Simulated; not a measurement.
**TiCd: from the listed structure to its properties**

This session takes TiCd and sets out to relax cell and atoms, compute bands, density of states and charges and compare with the cell as listed.

Method: DFT PBE, scalar-relativistic, plane waves, PAW.

## Step 1: The structure to begin with

Symmetry: P4/nmm, No. 129, tetragonal system. The conventional cell has a = 2.904 Å, b = 2.904 Å, c = 8.954 Å, α = 90.00°, β = 90.00°, γ = 90.00°. Ti (site symmetry 4mm) is surrounded by 8 Ti at 2.82 to 2.90 Å and 4 Cd at 3.12 Å. Cd (site symmetry 4mm) is surrounded by 8 Cd at 2.90 to 3.10 Å and 4 Ti at 3.12 Å.

Structure file:

```cif
data_structure
_symmetry_space_group_name_H-M 'P 1'
_symmetry_Int_Tables_number 1
_cell_length_a 2.9040
_cell_length_b 2.9040
_cell_length_c 8.9540
_cell_angle_alpha 90.000
_cell_angle_beta 90.000
_cell_angle_gamma 90.000
_cell_volume 75.51
loop_
_atom_site_label
_atom_site_type_symbol
_atom_site_fract_x
_atom_site_fract_y
_atom_site_fract_z
_atom_site_occupancy
Ti1 Ti 0.00000 0.50000 0.60800 1
Ti2 Ti 0.50000 0.00000 0.39200 1
Cd1 Cd 0.00000 0.50000 0.13000 1
Cd2 Cd 0.50000 0.00000 0.87000 1
```

The structure comes from the Crystallography Open Database.

## Step 2: Probe: one point at the start

Contents of input.yaml:

```yaml
crystal:
  lattice:
    - [2.904, 0.0, 0.0]
    - [0.0, 2.904, 0.0]
    - [0.0, 0.0, 8.954]
  atoms:
    - { symbol: Ti, position: [0.0, 0.5, 0.608] }
    - { symbol: Ti, position: [0.5, 0.0, 0.392] }
    - { symbol: Cd, position: [0.0, 0.5, 0.13] }
    - { symbol: Cd, position: [0.5, 0.0, 0.87] }
basis:
  ecutwfc: 420
kpoints:
  mp_grid: { grid: [6, 6, 2] }
hamiltonian:
  xc: pbe
scf:
  occupations: { method: gaussian, width: 0.1 }
output:
  forces: true
  stress: true
  eigenvalues: true
```

Launch:

```sh
$ dft run input.yaml --threads 1 --pin off --max-ram 2560MiB --backend cpu --events-out ev --progress --plain --runs-dir out
```

Output, shortened:

```text
[...]
SCF converged after 7 iterations
Free energy (F): -21508.465996 eV
[...]
E sigma→0 (E₀):  -21508.453443 eV
Entropy (-TS):   -0.025107 eV (-6.277 meV/atom)
Fermi energy:    14.807514 eV
[...]
--- Forces (eV/Å), atoms counted from 1 ---
  atom   1  Ti     0.00000000     0.00000000     0.22466773
  atom   2  Ti    -0.00000000     0.00000000    -0.22466773
  atom   3  Cd    -0.00000000     0.00000000     0.27292588
  atom   4  Cd     0.00000000     0.00000000    -0.27292588
[...]
--- Stress (GPa, compression-positive) ---
        0.875597      -0.000000       0.000000
       -0.000000       0.875597      -0.000000
        0.000000      -0.000000       2.326698
  P = ⅓ Tr σ = 1.3593 GPa (13.593 kbar)
--- Band table (eV; the first three rows and the last of 20) ---
[...]
```

Wall time 2.5 s (1 thread of an x86-64 CPU, shared host); peak memory 0.41 GiB.

Read-out: pressure 1.4 GPa, largest force 0.27 eV/Å, gap on this mesh none (metal). The gap decides the next run's mesh: 14×14×6 points.

## Step 3: The relaxation

input.yaml, as its differences from that of step 2:

```diff
@@ -13,3 +13,3 @@
 kpoints:
-  mp_grid: { grid: [6, 6, 2] }
+  mp_grid: { grid: [14, 14, 6] }
 hamiltonian:
@@ -22 +22,6 @@
   eigenvalues: true
+relax:
+  adjacent_minimum: "off"
+  f_tol: 0.005
+  max_steps: 80
+  cell: { stress_tol: 0.05 }
```

Launch:

```sh
$ dft run input.yaml --threads 1 --pin off --max-ram 2560MiB --backend cpu --events-out ev --progress --plain --runs-dir out
```

Output:

```text
Warning: RAYON_NUM_THREADS=1 ignored (pool sized by the plan → 1); use --threads N
Engine: dft, x86_64-unknown-linux-gnu
Pseudopotentials: kind: paw
Pseudopotential: Ti, paw, valence charge 12, recommended cutoff 420 eV (normal), Ti.paw
Pseudopotential: Cd, paw, valence charge 20, recommended cutoff 420 eV (normal), Cd.paw
Functional definition: PBE
  parameter kappa = 0.804
  parameter beta = 0.06672455060314922
  exchange = pbe_x(kappa = kappa, mu = beta*pi^2/3)
  correlation = pbe_c(beta = beta)
Crystal: 4 atoms, lattice volume = 75.511 Å³
Basis set: ecut = 420 eV, 1465 PW (Γ), exchange–correlation on 40×40×120 points (8 copies of the dense FFT grid, shifted against one another)
Bands: 39, of which v1, the nominal top of the filled ones, is band 32 counted from 1 (31 counted from 0)
Symmetry: 16 space group operations
Space group: P4/nmm (ITA 129), of the structure as read, at distance tolerance 4.2e-5 Å
k-points: 144 of 1176
Non-local potential: Ti, projectors of the file, l = 0: 3, l = 1: 2, l = 2: 3, l = 3: 1
Non-local potential: Cd, projectors of the file, l = 0: 3, l = 1: 2, l = 2: 2, l = 3: 1
PAW form: soft (Blöchl's): semilocal exchange-correlation on the pseudo side does not see the compensation charge
PAW one-centre angular grid: Ti, 590 points (default); XC on 64 Gauss nodes
PAW one-centre angular grid: Cd, 590 points (default); XC on 64 Gauss nodes
Initial density: superposition of atomic densities (neutral atoms: chi_scale 0, normalization atom), corrected by the library's trained network
Initial wavefunctions: pseudopotential atomic-orbital guess
Functional: x = pbe(κ = 0.804, μ = 0.2195149727645171), c = pbe(β = 0.06672455060314922)
SCF iter   1: F=—  HF=-21508.478991 eV  |F-HF|=—  |Δ(HF+E_count)|=         —  Δρ=4.71e-3  dr2=1.32e-2  ethr=1.77e-3  ⟨swp⟩=4.7  Hψ=17439  notcnv=0
preconditioner: auto → Kerker (q_TF=auto, 2.654 Å⁻¹)  [metal: Δε(μ)=0.009 eV  Ē_g=8.008 eV  σ=0.100 eV  W_gap=0.05  n_scr=26 (ndim 8)  ℏωp=24.2 eV  f_vac=0.000  D(μ)=3.36/eV (n_scr^D=28)]
SCF iter   2: F=—  HF=-21508.479031 eV  |F-HF|=—  |Δ(HF+E_count)|=   4.04e-5  Δρ=2.65e-3  dr2=4.19e-3  ethr=2.06e-5  ⟨swp⟩=2.0  Hψ=7217  notcnv=0  defer=1
SCF iter   3: F=—  HF=-21508.478913 eV  |F-HF|=—  |Δ(HF+E_count)|=   1.18e-4  Δρ=5.87e-4  dr2=3.28e-4  ethr=6.54e-6  ⟨swp⟩=2.0  Hψ=6161  notcnv=0  defer=1
SCF iter   4: F=—  HF=-21508.478894 eV  |F-HF|=—  |Δ(HF+E_count)|=   1.90e-5  Δρ=1.68e-4  dr2=2.00e-5  ethr=5.13e-7  ⟨swp⟩=2.0  Hψ=7664  notcnv=0  defer=1
SCF iter   5: F=—  HF=-21508.478811 eV  |F-HF|=—  |Δ(HF+E_count)|=   8.29e-5  Δρ=4.56e-5  dr2=1.21e-6  ethr=3.13e-8  ⟨swp⟩=2.0  Hψ=8326  notcnv=0  defer=1
SCF iter   6: F=—  HF=-21508.478812 eV  |F-HF|=—  |Δ(HF+E_count)|=   8.08e-8  Δρ=1.16e-5  dr2=2.61e-7  ethr=1.89e-9  ⟨swp⟩=2.4  Hψ=8475  notcnv=0  defer=1
SCF iter   7: F=-21508.478811 eV  HF=-21508.478812 eV  |F-HF|=1.01e-8  |Δ(HF+E_count)|=   9.71e-9  Δρ=2.74e-6  dr2=1.36e-8  ethr=1.56e-10  ⟨swp⟩=6.9  Hψ=17848  notcnv=0
SCF 1 converged in 7 iterations: F = -21508.478811 eV  dr2 = 1.36e-8
relax step   1: F+E_penalty+E_count = -21508.47881149 eV  Δ(F+E_penalty+E_count) = +0.000e0 eV  max|allowed force component| = 2.707e-1 eV/Å  Δτ_max = 0.0000 Å  P = +1.362 GPa  Ω = 75.511 Å³  (7 SCF iters, dr2 threshold 1.00e-7 eV, accepted)
Crystal: 4 atoms, lattice volume = 77.759 Å³
Basis set: ecut = 420 eV, 1499 PW (Γ), exchange–correlation on 40×40×120 points (8 copies of the dense FFT grid, shifted against one another)
Initial density: handed on by an earlier stage of this run
Initial wavefunctions: those handed on with the density
iter 1 solved again at ethr=5.67e-4 eV; its pass at ethr=3.10e-3 eV (dr2=3.63e-1 eV) is discarded
SCF iter   1: F=—  HF=-21508.518642 eV  |F-HF|=—  |Δ(HF+E_count)|=         —  Δρ=6.82e-3  dr2=3.66e-1  ethr=5.67e-4  ⟨swp⟩=1.0  Hψ=24683  notcnv=0
preconditioner: auto → Kerker (q_TF=auto, 2.641 Å⁻¹)  [metal: Δε(μ)=0.005 eV  Ē_g=8.103 eV  σ=0.100 eV  W_gap=0.03  n_scr=26 (ndim 8)  ℏωp=23.8 eV  f_vac=0.000  D(μ)=3.23/eV (n_scr^D=26)]
SCF iter   2: F=—  HF=-21508.500949 eV  |F-HF|=—  |Δ(HF+E_count)|=   1.77e-2  Δρ=3.78e-3  dr2=1.53e-1  ethr=5.67e-4  ⟨swp⟩=1.0  Hψ=5618  notcnv=0
SCF iter   3: F=—  HF=-21508.487803 eV  |F-HF|=—  |Δ(HF+E_count)|=   1.31e-2  Δρ=8.36e-4  dr2=4.57e-3  ethr=2.39e-4  ⟨swp⟩=1.6  Hψ=5813  notcnv=0
SCF iter   4: F=—  HF=-21508.487467 eV  |F-HF|=—  |Δ(HF+E_count)|=   3.36e-4  Δρ=3.64e-4  dr2=1.47e-4  ethr=7.15e-6  ⟨swp⟩=1.8  Hψ=6908  notcnv=0  defer=4
SCF iter   5: F=—  HF=-21508.487346 eV  |F-HF|=—  |Δ(HF+E_count)|=   1.22e-4  Δρ=1.28e-4  dr2=2.65e-5  ethr=2.30e-7  ⟨swp⟩=2.0  Hψ=7549  notcnv=0  defer=4
SCF iter   6: F=—  HF=-21508.487343 eV  |F-HF|=—  |Δ(HF+E_count)|=   2.66e-6  Δρ=4.07e-5  dr2=3.64e-6  ethr=4.14e-8  ⟨swp⟩=3.0  Hψ=9338  notcnv=0  defer=4
SCF iter   7: F=-21508.487342 eV  HF=-21508.487342 eV  |F-HF|=9.10e-8  |Δ(HF+E_count)|=   5.24e-7  Δρ=9.97e-6  dr2=1.36e-7  ethr=6.25e-10  ⟨swp⟩=5.3  Hψ=21014  notcnv=0
SCF 2 converged in 7 iterations: F = -21508.487342 eV  dr2 = 1.36e-7
relax step   2: F+E_penalty+E_count = -21508.48734227 eV  Δ(F+E_penalty+E_count) = -8.531e-3 eV  max|allowed force component| = 1.737e-1 eV/Å  Δτ_max = 0.0835 Å  P = -0.868 GPa  Ω = 77.759 Å³  energy of the carried Pulay correction = -6.116e-4 eV  (7 SCF iters, dr2 threshold 4.00e-7 eV, accepted)
Crystal: 4 atoms, lattice volume = 76.981 Å³
Basis set: ecut = 420 eV, 1483 PW (Γ), exchange–correlation on 40×40×120 points (8 copies of the dense FFT grid, shifted against one another)
iter 1 solved again at ethr=6.86e-5 eV; its pass at ethr=3.10e-3 eV (dr2=4.39e-2 eV) is discarded
SCF iter   1: F=—  HF=-21508.500819 eV  |F-HF|=—  |Δ(HF+E_count)|=         —  Δρ=2.35e-3  dr2=4.05e-2  ethr=6.86e-5  ⟨swp⟩=1.0  Hψ=23824  notcnv=0
preconditioner: auto → Kerker (q_TF=auto, 2.646 Å⁻¹)  [metal: Δε(μ)=0.021 eV  Ē_g=7.926 eV  σ=0.100 eV  W_gap=0.12  n_scr=26 (ndim 8)  ℏωp=23.9 eV  f_vac=0.000  D(μ)=3.15/eV (n_scr^D=26)]
SCF iter   2: F=—  HF=-21508.498850 eV  |F-HF|=—  |Δ(HF+E_count)|=   1.97e-3  Δρ=1.34e-3  dr2=1.75e-2  ethr=6.33e-5  ⟨swp⟩=1.0  Hψ=5616  notcnv=0
SCF iter   3: F=—  HF=-21508.497275 eV  |F-HF|=—  |Δ(HF+E_count)|=   1.58e-3  Δρ=2.69e-4  dr2=4.78e-4  ethr=2.73e-5  ⟨swp⟩=1.8  Hψ=5789  notcnv=0
SCF iter   4: F=—  HF=-21508.497224 eV  |F-HF|=—  |Δ(HF+E_count)|=   5.10e-5  Δρ=1.21e-4  dr2=1.63e-5  ethr=7.47e-7  ⟨swp⟩=2.0  Hψ=6096  notcnv=0
SCF iter   5: F=—  HF=-21508.497130 eV  |F-HF|=—  |Δ(HF+E_count)|=   9.40e-5  Δρ=4.10e-5  dr2=3.37e-6  ethr=2.55e-8  ⟨swp⟩=2.0  Hψ=7889  notcnv=0
SCF iter   6: F=-21508.497129 eV  HF=-21508.497129 eV  |F-HF|=2.99e-7  |Δ(HF+E_count)|=   4.22e-7  Δρ=1.37e-5  dr2=3.68e-7  ethr=6.25e-10  ⟨swp⟩=2.5  Hψ=20931  notcnv=0
SCF 3 converged in 6 iterations: F = -21508.497129 eV  dr2 = 3.68e-7
relax step   3: F+E_penalty+E_count = -21508.49712883 eV  Δ(F+E_penalty+E_count) = -9.787e-3 eV  max|allowed force component| = 2.223e-2 eV/Å  Δτ_max = 0.0305 Å  P = -0.159 GPa  Ω = 76.981 Å³  energy of the carried Pulay correction = -4.020e-4 eV  (6 SCF iters, dr2 threshold 4.00e-7 eV, accepted)
Crystal: 4 atoms, lattice volume = 76.805 Å³
iter 1 solved again at ethr=1.70e-6 eV; its pass at ethr=3.10e-3 eV (dr2=1.09e-3 eV) is discarded
SCF iter   1: F=—  HF=-21508.497657 eV  |F-HF|=—  |Δ(HF+E_count)|=         —  Δρ=3.98e-4  dr2=1.06e-3  ethr=1.70e-6  ⟨swp⟩=2.9  Hψ=22111  notcnv=0
preconditioner: auto → Kerker (q_TF=auto, 2.647 Å⁻¹)  [metal: Δε(μ)=0.007 eV  Ē_g=7.984 eV  σ=0.100 eV  W_gap=0.04  n_scr=26 (ndim 8)  ℏωp=24.0 eV  f_vac=0.000  D(μ)=3.25/eV (n_scr^D=28)]
SCF iter   2: F=—  HF=-21508.497608 eV  |F-HF|=—  |Δ(HF+E_count)|=   4.89e-5  Δρ=2.15e-4  dr2=4.39e-4  ethr=1.66e-6  ⟨swp⟩=1.0  Hψ=5616  notcnv=0
SCF iter   3: F=—  HF=-21508.497564 eV  |F-HF|=—  |Δ(HF+E_count)|=   4.37e-5  Δρ=5.60e-5  dr2=2.12e-5  ethr=6.87e-7  ⟨swp⟩=1.3  Hψ=5680  notcnv=0
SCF iter   4: F=—  HF=-21508.497458 eV  |F-HF|=—  |Δ(HF+E_count)|=   1.06e-4  Δρ=2.78e-5  dr2=9.90e-7  ethr=3.31e-8  ⟨swp⟩=1.5  Hψ=5720  notcnv=0
iter 5 did not close the SCF: its close was put off for the readings that it lacked (scf_convergence_deferred on its scf_iter line)
SCF iter   5: F=-21508.497458 eV  HF=-21508.497458 eV  |F-HF|=5.14e-8  |Δ(HF+E_count)|=   2.08e-7  Δρ=9.98e-6  dr2=9.54e-8  ethr=1.55e-9  ⟨swp⟩=2.0  Hψ=7924  notcnv=0
SCF iter   6: F=-21508.497458 eV  HF=-21508.497458 eV  |F-HF|=9.96e-9  |Δ(HF+E_count)|=   1.23e-8  Δρ=3.12e-6  dr2=1.24e-8  ethr=1.49e-10  ⟨swp⟩=2.1  Hψ=17976  notcnv=0
SCF 4 converged in 6 iterations: F = -21508.497458 eV  dr2 = 1.24e-8
relax step   4: F+E_penalty+E_count = -21508.49745805 eV  Δ(F+E_penalty+E_count) = -3.292e-4 eV  max|allowed force component| = 3.951e-3 eV/Å  Δτ_max = 0.0049 Å  P = +0.008 GPa  Ω = 76.805 Å³  energy of the carried Pulay correction = -3.543e-4 eV  (6 SCF iters, dr2 threshold 1.51e-7 eV, accepted)
Basis set: ecut = 420 eV, 1483 PW (Γ), exchange–correlation on 40×40×128 points (8 copies of the dense FFT grid, shifted against one another)
Initial wavefunctions: pseudopotential atomic-orbital guess (no wavefunctions were taken with the density)
iter 1 solved again at ethr=1.43e-8 eV; its pass at ethr=3.10e-3 eV (dr2=9.17e-6 eV) is discarded
SCF iter   1: F=—  HF=-21508.497776 eV  |F-HF|=—  |Δ(HF+E_count)|=         —  Δρ=1.31e-4  dr2=4.65e-7  ethr=1.43e-8  ⟨swp⟩=3.1  Hψ=30927  notcnv=0
preconditioner: auto → Kerker (q_TF=auto, 2.647 Å⁻¹)  [metal: Δε(μ)=0.001 eV  Ē_g=7.995 eV  σ=0.100 eV  W_gap=0.01  n_scr=26 (ndim 8)  ℏωp=24.0 eV  f_vac=0.000  D(μ)=3.27/eV (n_scr^D=28)]
SCF iter   2: F=—  HF=-21508.497781 eV  |F-HF|=—  |Δ(HF+E_count)|=   5.80e-6  Δρ=6.63e-5  dr2=1.23e-7  ethr=7.27e-10  ⟨swp⟩=2.5  Hψ=9768  notcnv=0
SCF iter   3: F=—  HF=-21508.497793 eV  |F-HF|=—  |Δ(HF+E_count)|=   1.17e-5  Δρ=7.66e-6  dr2=4.43e-9  ethr=1.92e-10  ⟨swp⟩=2.3  Hψ=7579  notcnv=0
SCF iter   4: F=—  HF=-21508.497793 eV  |F-HF|=—  |Δ(HF+E_count)|=   1.35e-7  Δρ=8.05e-7  dr2=4.97e-10  ethr=6.92e-12  ⟨swp⟩=2.1  Hψ=7671  notcnv=0
iter 5 did not close the SCF: its close was put off for the readings that it lacked (scf_convergence_deferred on its scf_iter line)
SCF iter   5: F=-21508.497793 eV  HF=-21508.497793 eV  |F-HF|=1.09e-11  |Δ(HF+E_count)|=  8.11e-10  Δρ=1.27e-7  dr2=2.68e-11  ethr=1.00e-12  ⟨swp⟩=2.0  Hψ=6571  notcnv=0
SCF iter   6: F=-21508.497793 eV  HF=-21508.497793 eV  |F-HF|=0.00e0  |Δ(HF+E_count)|=  3.64e-12  Δρ=3.15e-8  dr2=3.49e-12  ethr=1.00e-12  ⟨swp⟩=2.4  Hψ=16558  notcnv=0
SCF 5 converged in 6 iterations: F = -21508.497793 eV  dr2 = 3.49e-12
relax step   5: F+E_penalty+E_count = -21508.49779326 eV  Δ(F+E_penalty+E_count) = -3.352e-4 eV  max|allowed force component| = 3.964e-3 eV/Å  Δτ_max = 0.0000 Å  P = +0.006 GPa  Ω = 76.805 Å³  stress off target by 3.64e-2 GPa  SCF on the basis re-selected at this cell (its energy is not comparable with the rows above)  (6 SCF iters)
basis re-selected at this cell: Δ(F+E_penalty+E_count) = -3.352e-4 eV, ΔP = -0.003 GPa vs the last step (what re-selecting the basis moved, of the pressure what is left beyond the Pulay correction that the steps carried, after the strain that the cell walked since its last selection, with what the two solves' SCF thresholds leave and, on support functions, any second-order correction that the steps lacked; it is no measure of the basis error at this ecutwfc). The dense FFT grid was sized anew with the basis: this SCF ran on 20×20×64 points, the steps before it on 20×20×60, so part of this shift can come from that change (see relax.cell in the input reference). This SCF's stress stands 3.64e-2 GPa from its target on what of the cell is left free (relax.cell.stress_tol is 5.00e-2 GPa) and its largest allowed force component is 3.96e-3 eV/Å (relax.f_tol is 5.00e-3 eV/Å): within both
SCF converged after 6 iterations
Free energy (F): -21508.497793 eV
Harris-Foulkes:  -21508.497793 eV  (|F-HF|=0.00e0)
Internal energy: -21508.481432 eV  (E = F + TS)
E sigma→0 (E₀):  -21508.489613 eV
Entropy (-TS):   -0.016362 eV (-4.090 meV/atom)
Fermi energy:    14.300807 eV
--- Per-component energies (eV) ---
  E_band       = -1094.494233
  E_kinetic    = 1553.032333
  E_local      = -7977.001947  (includes V_loc(G=0)·N_el)
  E_nonlocal   = 79.645098
  E_hartree    = 3677.108175
  E_xc         = -549.869214
  E_vxc        = -689.200033  (∫ρ·V_xc dr)
  E_paw        = -10257.495439  (= ΣΔE_a)
  E_vpaw       = -1415.186304  (= ΣTr[D̂ρ^β])
  E_aug_tail   = 0.000248  (compensation charges beyond the density's cutoff)
  E_ewald      = -8033.900687
  E_smearing   = -0.016362  (= −TS)
  E_closure    = 0.000000  (closes the sum)
  Σ components = -21508.497793   (vs F -21508.497793, Δ=0.00e0)
--- Forces (eV/Å), atoms counted from 1 ---
  atom   1  Ti     0.00000000    -0.00000000    -0.00319344
  atom   2  Ti    -0.00000000     0.00000000     0.00319344
  atom   3  Cd    -0.00000000     0.00000000     0.00396399
  atom   4  Cd     0.00000000    -0.00000000    -0.00396399
  max |Σ_I F_I| component: 8.67e-19 eV/Å
--- Stress (GPa, compression-positive) ---
       -0.009810       0.000000      -0.000000
        0.000000      -0.009810      -0.000000
       -0.000000      -0.000000       0.036358
  P = ⅓ Tr σ = 0.0056 GPa (0.056 kbar)
--- Band table (eV; the first three rows and the last of 144) ---
  k-point 0: bands = ["-88.6340", "-88.6328", "-49.6676", "-49.6676", "-49.6637", "-49.6637", "-49.6587", "-49.6439", "-42.6593", "-42.5547", "-19.0260", "-18.7630", "-18.7630", "-18.6706", "-18.6109", "-18.6109", "4.4236", "4.6237", "4.7263", "5.0955", "5.6240", "5.6240", "5.9776", "5.9776", "6.0191", "6.0253", "6.1001", "8.3920", "9.4211", "12.3346", "12.8227", "13.8896", "14.2983", "15.4680", "15.4680", "16.2701", "16.7086", "17.0091", "17.0091"]
  k-point 1: bands = ["-88.6340", "-88.6328", "-49.6676", "-49.6676", "-49.6637", "-49.6637", "-49.6588", "-49.6439", "-42.6593", "-42.5547", "-19.0260", "-18.7630", "-18.7630", "-18.6706", "-18.6109", "-18.6109", "4.4236", "4.6236", "4.7267", "5.0950", "5.6241", "5.6241", "5.9776", "5.9776", "6.0191", "6.0525", "6.1001", "8.1539", "9.7722", "12.2295", "12.8229", "13.7366", "14.2980", "15.4701", "15.4701", "16.2390", "16.7086", "17.0046", "17.0046"]
  k-point 2: bands = ["-88.6340", "-88.6328", "-49.6676", "-49.6676", "-49.6637", "-49.6637", "-49.6588", "-49.6439", "-42.6593", "-42.5547", "-19.0260", "-18.7630", "-18.7630", "-18.6706", "-18.6109", "-18.6109", "4.4237", "4.6235", "4.7275", "5.0941", "5.6241", "5.6241", "5.9775", "5.9775", "6.0191", "6.1001", "6.1132", "7.8328", "10.4324", "11.8711", "12.8232", "13.4865", "14.2976", "15.4742", "15.4742", "16.1999", "16.7087", "16.9954", "16.9954"]
  k-point 143: bands = ["-88.6274", "-88.6274", "-49.7132", "-49.7132", "-49.7072", "-49.7072", "-49.6434", "-49.6434", "-42.5261", "-42.5261", "-19.1197", "-19.1197", "-18.8727", "-18.8727", "-18.7698", "-18.7698", "4.6376", "4.6376", "4.8623", "4.8623", "5.5276", "5.5276", "5.8822", "5.8822", "6.4937", "6.4937", "12.1660", "12.1660", "13.1030", "13.1030", "14.1433", "14.1433", "16.3061", "16.3061", "16.8540", "16.8540", "17.2783", "17.2783", "17.8387"]
--- Relaxed structure (4 steps of the walk, 4 accepted, 1 SCFs on fresh bases) ---
  F+E_penalty+E_count = -21508.49779326 eV   max|allowed force component| = 3.964e-3 eV/Å   (the final SCF, on the basis selected at the relaxed cell)
  cell:  # Å, volume = 76.8052 Å³
    - [2.9068881900221935, 9.262574191977778e-34, -5.028254561359365e-33]
    - [9.262574191977778e-34, 2.9068881900221935, 7.939349307409524e-34]
    - [-1.6319773576341804e-32, 2.4479660364512704e-33, 9.089378991622073]
  atoms:
    - { symbol: Ti, position: [3.121180372166815e-33, 0.5, 0.6076420550975364] }
    - { symbol: Ti, position: [0.5, 6.631990166622718e-35, 0.3923579449024634] }
    - { symbol: Cd, position: [-3.726349474871138e-33, 0.5, 0.13537362413830747] }
    - { symbol: Cd, position: [0.5, -6.631990166622701e-35, 0.8646263758616926] }
```

It took 93 s on 1 thread of an x86-64 CPU, shared host; peak memory 0.64 GiB.

Step by step:

```csv
step,E - E(step 1) (eV/cell),largest force component (eV/Å),pressure (GPa),volume (Å³)
1,0.0000,0.2707,1.36,75.51
2,-0.0085,0.1737,-0.87,77.76
3,-0.0183,0.0222,-0.16,76.98
4,-0.0186,0.0040,0.01,76.81
5,-0.0190,0.0040,0.01,76.81
```

Step 1 is the start. Step 5 repeats the geometry before it on a plane-wave basis chosen anew for that cell, so its energy need not be comparable with the rows above.

|  | before | after | change |
| --- | --- | --- | --- |
| a (Å) | 2.904 | 2.907 | +0.1 % |
| b (Å) | 2.904 | 2.907 | +0.1 % |
| c (Å) | 8.954 | 9.089 | +1.5 % |
| volume (Å³/atom) | 18.88 | 19.20 | +1.7 % |
| shortest distance (Å) | 2.821 | 2.838 | +0.6 % |
| space group (0.01 Å) | P4/nmm | P4/nmm | same |

Forces and stress were held to the start's 16 operations: a distortion of lower symmetry was not tested.

## Step 4: A run with other settings

Contents of input.yaml:

```yaml
crystal:
  lattice:
    - [2.90688819, 0.0, 0.0]
    - [0.0, 2.90688819, 0.0]
    - [0.0, 0.0, 9.0893789916]
  atoms:
    - { symbol: Ti, position: [0.0, 0.5, 0.6076420551], spin: 2.0 }
    - { symbol: Ti, position: [0.5, 0.0, 0.3923579449] }
    - { symbol: Cd, position: [0.0, 0.5, 0.1353736241] }
    - { symbol: Cd, position: [0.5, 0.0, 0.8646263759] }
basis:
  ecutwfc: 420
kpoints:
  mp_grid: { grid: [14, 14, 6] }
hamiltonian:
  xc: pbe
scf:
  occupations: { method: gaussian, width: 0.1 }
  max_iter: 50
output:
  forces: true
  eigenvalues: true
  stress: true
```

Launch:

```sh
$ dft run input.yaml --threads 1 --pin off --max-ram 2560MiB --backend cpu --events-out ev --progress --plain --runs-dir out
```

Output:

```text
Error: inconsistent input (magnetization.spin_polarized): false but per-atom `spin:`, `per_species`, `initial_magnetization`, `magnetic_field`, or `spin_locking` is set
```

Run time: 0.02 s. Hardware: 1 thread, shared host; peak memory 0.04 GiB.

[end of part 1 of 3]
